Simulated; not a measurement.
# Ionisation energy and size from Ni⁺ to Pt⁺

Aim: how ionisation energy and size change along these elements, and how far this level of theory lands from NIST. Each species and its ion are run in their NIST ground configurations.

Method: scalar-relativistic Kohn-Sham, PBE, spin-polarised, spherical densities, finite nucleus; open shells are filled with parallel spins first. Code: a radial shooting solver on a logarithmic mesh, Libxc functionals.

## Step 1: The system

| Property | Result |
| --- | --- |
| species | Ni⁺, Pd⁺, Pt⁺ |
| runs | 6, each species and its next ion |

## Step 2: Ni⁺, [Ar] 3d9

The run's settings:

```text
Z 28
configuration [Ar] 3d9
relativity scalar-relativistic
functional pbe,pbe
spin polarised
nucleus finite rms 3.7757 fm
c 137.035999084
```

On the command line:

```sh
$ python run_ks.py task.json out
```

This one command runs every case of the session in turn.

## Step 3: Ni²⁺, [Ar] 3d8

Changes since step 2:

```diff
@@ -1,3 +1,3 @@
 Z 28
-configuration [Ar] 3d9
+configuration [Ar] 3d8
 relativity scalar-relativistic
```

## Step 4: Pd⁺, [Kr] 4d9

The run's settings:

```text
Z 46
configuration [Kr] 4d9
relativity scalar-relativistic
functional pbe,pbe
spin polarised
nucleus finite rms 4.5318 fm
c 137.035999084
```

## Step 5: Pd²⁺, [Kr] 4d8

Changes since step 4:

```diff
@@ -1,3 +1,3 @@
 Z 46
-configuration [Kr] 4d9
+configuration [Kr] 4d8
 relativity scalar-relativistic
```

## Step 6: Pt⁺, [Xe] 4f14 5d9

The run's settings:

```text
Z 78
configuration [Xe] 4f14 5d9
relativity scalar-relativistic
functional pbe,pbe
spin polarised
nucleus finite rms 5.427 fm
c 137.035999084
```

## Step 7: Pt²⁺, [Xe] 4f14 5d8

Changes since step 6:

```diff
@@ -1,3 +1,3 @@
 Z 78
-configuration [Xe] 4f14 5d9
+configuration [Xe] 4f14 5d8
 relativity scalar-relativistic
```

What does the calculation give? Wanted: for each run, species; configuration; Δ-SCF; NIST; −ε(HOMO); its level; widest level; its <r>.

**Answer**, as computed:

```csv
species,configuration,Δ-SCF (eV),NIST (eV),−ε(HOMO) (eV),its level,widest level,its <r> (bohr)
Ni⁺,[Ar] 3d9,19.559,18.169 (exp.),12.478,3d,3d,1.08
Pd⁺,[Kr] 4d9,20.252,19.4 (semi-emp.),14.265,4d,4d,1.47
Pt⁺,[Xe] 4f14 5d9,19.442,18.6 (exp.),13.981,5d,5d,1.65
```

Reference values: NIST Atomic Spectra Database (exp. measured, semi-emp. semi-empirical, theory a theoretical value adopted there). By these runs, which need not match the measured order, Pd⁺ holds its electron most tightly (20.252 eV) and Pt⁺ least (19.442 eV); the widest outer orbital is the 5d of Pt⁺. Against the measured or semi-empirical entries the Δ-SCF values err by +5.5 % on average (signed), at worst +7.7 % (Ni⁺). Open shells are spherical and high-spin; term and fine-structure splittings are not resolved. Spin-orbit splitting is averaged out at the scalar-relativistic level.

**Sources of the measured values.**

NIST Atomic Spectra Database reports: ionisation energy of Ni⁺ 18.1688 eV; ionisation energy of Pt⁺ 18.56 ± 0.12 eV.

Cost: 6 timed runs behind this took 0.2 to 0.37 s of wall time each (median 0.24 s), on one thread (processor not recorded).
